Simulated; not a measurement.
# FeCu (Cmmm): single point with PBE

Aim: the single point of FeCu with PBE.

Program: an electronic-structure code. These are calculated values, not measurements. Logs are shortened: lines on timing, memory, paths and dates and some standing lists are left out, and cuts for length are marked.

## 1. The crystal as given

It takes space group Cmmm (No. 65, orthorhombic). The conventional cell has a = 2.877 Å, b = 3.976 Å, c = 4.138 Å, α = 90.00°, β = 90.00°, γ = 90.00°. Around Cu (site symmetry mmm) lie 4 Cu at 2.45 Å and 4 Fe at 2.52 Å. Fe (site symmetry mmm) is surrounded by 4 Fe at 2.45 Å and 4 Cu at 2.52 Å.

The cell comes from a database or a generator and needn't be the stable form of this composition.

## 2. Single point, PBE, collinear spin, ferromagnetic start

Input file input.yaml:

```yaml
crystal:
  lattice:
    - [1.438272, -1.987934, 0.0]
    - [1.438272, 1.987934, 0.0]
    - [0.0, 0.0, 4.138135]
  atoms:
    - { symbol: Cu, position: [0.5, 0.5, 0.5], spin: 2.1 }
    - { symbol: Fe, position: [0.0, 0.0, 0.0], spin: 4.5 }
hamiltonian:
  xc: pbe
  pseudopotentials: { kind: paw }
magnetization:
  spin_polarized: true
kpoints:
  mp_grid: { grid: [11, 11, 7] }
scf:
  occupations: { method: fermi_dirac, width: 0.05 }
output:
  forces: true
  stress: true
  eigenvalues: true
  write_density: true
  write_potential: true
  elf: true
  volumetric_format: npy
```

Potentials or basis: built-in PAW.

Run with:

```bash
$ dft run input.yaml --threads 2 --pin off --max-ram 5120MiB --backend cpu --events-out ev --progress --plain --runs-dir out
```

Standard output:

```text
Warning: where an SCF of this run starts from atoms to list the orders of its open shells, Cu (site 0, from 0) starts with 1.00 μB on its 4s shell, in the place of the 2.10 μB that the deck gives it: its open shells can hold no more by Hund's first rule. To start from spheres of the given moment, type scf.initial_density.shell_occupations: []
Warning: where an SCF of this run starts from atoms to list the orders of its open shells, Fe (site 1, from 0) starts with 4.00 μB on its 3d shell, in the place of the 4.50 μB that the deck gives it: its open shells can hold no more by Hund's first rule. To start from spheres of the given moment, type scf.initial_density.shell_occupations: []
Warning: RAYON_NUM_THREADS=2 ignored (pool sized by the plan → 2); use --threads N
Engine: dft, aarch64-unknown-linux-gnu
Pseudopotentials: kind: paw
Pseudopotential: Cu, paw, valence charge 19, recommended cutoff 420 eV (normal), Cu.paw
Pseudopotential: Fe, paw, valence charge 16, recommended cutoff 420 eV (normal), Fe.paw
Functional definition: PBE
  parameter kappa = 0.804
  parameter beta = 0.06672455060314922
  exchange = pbe_x(kappa = kappa, mu = beta*pi^2/3)
  correlation = pbe_c(beta = beta)
Crystal: 2 atoms, lattice volume = 23.663 Å³
Basis set: ecut = 420 eV, 447 PW (Γ), exchange–correlation on 36×36×60 points (8 copies of the dense FFT grid, shifted against one another)
Bands: 25, of which v1, the nominal top of the filled ones, is band 18 counted from 1 (17 counted from 0)
Symmetry: 8 space group operations
Space group: Cmmm (ITA 65), of the structure as read, at distance tolerance 2.9e-5 Å
Magnetic group: BNS 65.481 (UNI 579), of the structure as read, at distance tolerance 2.9e-5 Å
k-points: 144 of 847
Non-local potential: Cu, projectors of the file, l = 0: 3, l = 1: 2, l = 2: 3, l = 3: 1
Non-local potential: Fe, projectors of the file, l = 0: 3, l = 1: 2, l = 2: 3, l = 3: 1
PAW form: soft (Blöchl's): semilocal exchange-correlation on the pseudo side does not see the compensation charge
PAW one-centre angular grid: Cu, 590 points (default); XC on 64 Gauss nodes
PAW one-centre angular grid: Fe, 590 points (default); XC on 64 Gauss nodes
Initial density: superposition of atomic densities (chi_scale 0.1, normalization cell)
Starting moments: Σ|m| = 6.6 μB on 2 of 2 sites
Initial wavefunctions: pseudopotential atomic-orbital guess
Functional: x = pbe(κ = 0.804, μ = 0.2195149727645171), c = pbe(β = 0.06672455060314922)
SCF iter   1: F=—  HF=-11106.517102 eV  |F-HF|=—  |Δ(HF+E_count)|=         —  Δρ=2.33e-1 (↑1.76e-1 ↓2.33e-1)  dr2=2.39e1  dr2_m=2.49e0  M=2.801 μB ∫|m|=2.812 μB  β_m=0.30  ethr=3.10e-3  ⟨swp⟩=5.3  Hψ=26834  notcnv=0
Mixer restart at iter 1: flushing history
preconditioner: auto → none  [metal: Δε(μ)=0.005 eV  Ē_g=10.905 eV  σ=0.050 eV  W_gap=0.02  n_scr=6 (ndim 8)  ℏωp=33.3 eV  f_vac=0.000  D(μ)=2.24/eV (n_scr^D=30)  sad-step TF]
SCF iter   2: F=—  HF=-11105.811960 eV  |F-HF|=—  |Δ(HF+E_count)|=   7.05e-1  Δρ=8.86e-2 (↑8.86e-2 ↓6.03e-2)  dr2=7.01e-1  dr2_m=8.57e-1  M=2.772 μB ∫|m|=2.790 μB  β_m=0.30  ethr=3.10e-3  ⟨swp⟩=3.1  Hψ=17855  notcnv=0  defer=413
SCF iter   3: F=—  HF=-11105.159636 eV  |F-HF|=—  |Δ(HF+E_count)|=   6.52e-1  Δρ=5.70e-2 (↑4.17e-2 ↓5.70e-2)  dr2=8.49e-1  dr2_m=3.94e-1  M=2.777 μB ∫|m|=2.815 μB  β_m=0.40  ethr=2.00e-3  ⟨swp⟩=2.5  Hψ=16151  notcnv=0  defer=506
SCF iter   4: F=—  HF=-11105.288525 eV  |F-HF|=—  |Δ(HF+E_count)|=   1.29e-1  Δρ=3.01e-2 (↑3.01e-2 ↓1.31e-2)  dr2=9.33e-2  dr2_m=8.25e-2  M=2.631 μB ∫|m|=2.750 μB  β_m=0.36  ethr=2.00e-3  ⟨swp⟩=3.0  Hψ=12246  notcnv=0  defer=502
SCF iter   5: F=—  HF=-11105.274014 eV  |F-HF|=—  |Δ(HF+E_count)|=         —  Δρ=1.20e-2 (↑6.87e-3 ↓1.20e-2)  dr2=1.86e-2  dr2_m=1.68e-2  M=2.617 μB ∫|m|=2.783 μB  β_m=0.36  ethr=2.67e-4  ⟨swp⟩=2.8  Hψ=13400  notcnv=0  defer=505
Mixer restart at iter 5: flushing history
SCF iter   6: F=—  HF=-11105.298116 eV  |F-HF|=—  |Δ(HF+E_count)|=   2.41e-2  Δρ=1.27e-2 (↑1.27e-2 ↓7.95e-3)  dr2=4.02e-2  dr2_m=9.27e-3  M=2.595 μB ∫|m|=2.778 μB  β_m=0.38  ethr=5.31e-5  ⟨swp⟩=2.1  Hψ=12124  notcnv=0  defer=506
SCF iter   7: F=—  HF=-11105.307661 eV  |F-HF|=—  |Δ(HF+E_count)|=   9.54e-3  Δρ=7.33e-3 (↑3.01e-3 ↓7.33e-3)  dr2=1.24e-2  dr2_m=4.49e-3  M=2.591 μB ∫|m|=2.790 μB  β_m=0.22  ethr=5.31e-5  ⟨swp⟩=2.0  Hψ=12979  notcnv=0  defer=506
SCF iter   8: F=—  HF=-11105.316440 eV  |F-HF|=—  |Δ(HF+E_count)|=   8.78e-3  Δρ=2.52e-3 (↑2.50e-3 ↓2.52e-3)  dr2=7.56e-4  dr2_m=1.10e-3  M=2.575 μB ∫|m|=2.792 μB  β_m=0.47  ethr=3.53e-5  ⟨swp⟩=2.1  Hψ=10198  notcnv=0  defer=510
SCF iter   9: F=—  HF=-11105.319965 eV  |F-HF|=—  |Δ(HF+E_count)|=   3.53e-3  Δρ=7.03e-4 (↑5.35e-4 ↓7.03e-4)  dr2=1.30e-4  dr2_m=2.81e-5  M=2.561 μB ∫|m|=2.796 μB  β_m=0.38  ethr=2.16e-6  ⟨swp⟩=2.0  Hψ=13117  notcnv=0  defer=510
SCF iter  10: F=—  HF=-11105.319906 eV  |F-HF|=—  |Δ(HF+E_count)|=   5.84e-5  Δρ=2.18e-4 (↑1.46e-4 ↓2.18e-4)  dr2=3.37e-6  dr2_m=6.31e-6  M=2.561 μB ∫|m|=2.797 μB  β_m=0.53  ethr=3.71e-7  ⟨swp⟩=2.1  Hψ=9996  notcnv=0  defer=510
SCF iter  11: F=—  HF=-11105.319913 eV  |F-HF|=—  |Δ(HF+E_count)|=   6.70e-6  Δρ=1.60e-4 (↑6.65e-5 ↓1.60e-4)  dr2=2.99e-6  dr2_m=2.29e-6  M=2.561 μB ∫|m|=2.798 μB  β_m=0.77  ethr=9.62e-9  ⟨swp⟩=2.0  Hψ=9590  notcnv=0  defer=510
SCF iter  12: F=—  HF=-11105.319914 eV  |F-HF|=—  |Δ(HF+E_count)|=   1.55e-6  Δρ=1.57e-5 (↑8.12e-6 ↓1.57e-5)  dr2=7.30e-8  dr2_m=1.92e-8  M=2.560 μB ∫|m|=2.798 μB  β_m=0.76  ethr=8.53e-9  ⟨swp⟩=2.0  Hψ=9826  notcnv=0  defer=510
SCF iter  13: F=-11105.319914 eV  HF=-11105.319914 eV  |F-HF|=5.33e-9  |Δ(HF+E_count)|=   5.23e-9  Δρ=4.16e-6 (↑4.16e-6 ↓3.18e-6)  dr2=6.35e-9  dr2_m=1.37e-9  M=2.560 μB ∫|m|=2.798 μB  ethr=2.09e-10  ⟨swp⟩=11.1  Hψ=46182  notcnv=0
SCF 1 converged in 13 iterations: F = -11105.319914 eV  dr2 = 6.35e-9
SCF converged after 13 iterations
Magnetization: 2.5604 μB (18.7802 up, 16.2198 down)
Absolute magnetization: 2.8003 μB (∫|ρ↑−ρ↓|, with the PAW one-centre terms)
Spin contamination: 0.0904 ħ² per cell (⟨S²⟩ above its minimum at these occupations)
Per-site moments (μB) at R_I (Å): [(0.0870111260476412, 1.0121398387587266), (2.5124134256736053, 1.0121398387587266)]
Free energy (F): -11105.319914 eV
Harris-Foulkes:  -11105.319914 eV  (|F-HF|=5.33e-9)
Internal energy: -11105.305875 eV  (E = F + TS)
E sigma→0 (E₀):  -11105.312895 eV
Entropy (-TS):   -0.014039 eV (-7.020 meV/atom)
Fermi energy:    17.399176 eV
--- Per-component energies (eV) ---
  E_band       = -583.971669
  E_kinetic    = 648.649769
  E_local      = -6218.125273  (includes V_loc(G=0)·N_el)
  E_nonlocal   = 607.859265
  E_hartree    = 2696.158363
  E_xc         = -207.111683
  E_vxc        = -266.918206  (∫ρ·V_xc dr)
  E_paw        = -3027.793094  (= ΣΔE_a)
  E_vpaw       = -747.754874  (= ΣTr[D̂ρ^β])
  E_aug_tail   = 0.001181  (compensation charges beyond the density's cutoff)
  E_ewald      = -5604.944404
  E_smearing   = -0.014039  (= −TS)
  E_closure    = -0.000000  (closes the sum)
  Σ components = -11105.319914   (vs F -11105.319914, Δ=0.00e0)
--- Forces (eV/Å), atoms counted from 1 ---
  atom   1  Cu    -0.00000000     0.00000000     0.00000000
  atom   2  Fe     0.00000000     0.00000000     0.00000000
  max |Σ_I F_I| component: 1.24e-29 eV/Å
--- Stress (GPa, compression-positive) ---
        1.428508       0.000000       0.000000
        0.000000      -0.038896       0.000000
        0.000000       0.000000       1.582586
  P = ⅓ Tr σ = 0.9907 GPa (9.907 kbar)
--- Band table (eV; the first three rows and the last of 288) ---
  k-point 0 ↑: bands = ["-95.5028", "-70.9556", "-52.9045", "-52.8141", "-52.7683", "-37.1736", "-36.8102", "-36.6785", "8.2923", "12.1960", "13.4621", "14.3252", "14.3503", "14.5027", "15.1286", "15.1719", "16.0812", "16.0993", "16.5051", "16.7301", "22.3963", "35.0366", "35.7706", "39.4518", "41.0639"]
  k-point 1 ↑: bands = ["-95.5028", "-70.9556", "-52.9045", "-52.8141", "-52.7683", "-37.1739", "-36.8102", "-36.6785", "8.4839", "12.1404", "13.4886", "14.3058", "14.4207", "14.4724", "15.1233", "15.1288", "15.9637", "16.0933", "16.1068", "16.4070", "23.5607", "35.2653", "36.0729", "39.2739", "39.4674"]
  k-point 2 ↑: bands = ["-95.5028", "-70.9556", "-52.9044", "-52.8141", "-52.7683", "-37.1746", "-36.8103", "-36.6785", "9.0407", "11.8321", "13.5552", "14.2044", "14.3974", "14.6088", "14.8127", "15.1292", "15.1388", "16.0438", "16.0800", "16.1574", "26.0855", "35.9399", "36.0065", "36.9352", "39.5082"]
  k-point 143 ↓: bands = ["-95.3191", "-67.9699", "-52.7373", "-52.7158", "-52.6911", "-34.3131", "-34.1516", "-34.1108", "12.9470", "13.4236", "14.4109", "14.4786", "15.1451", "15.2500", "15.8670", "17.4162", "18.0375", "19.6798", "20.6765", "21.8580", "24.3181", "26.5275", "28.7682", "30.8617", "32.1388"]
```

Run time: 7.4 s. Hardware: 2 threads of Arm Neoverse V2, shared host; peak memory 0.43 GiB.

What came out:

```yaml
Free_energy: -11105.3199 eV
Pressure: 1.0 GPa
Band_gap_on_the_k_mesh: none (metal or under the smearing width)
Net_moment: 2.56 μB per cell
Absolute_moment: 2.80 μB per cell
Site_moments: Cu +0.09; Fe +2.51 μB
```
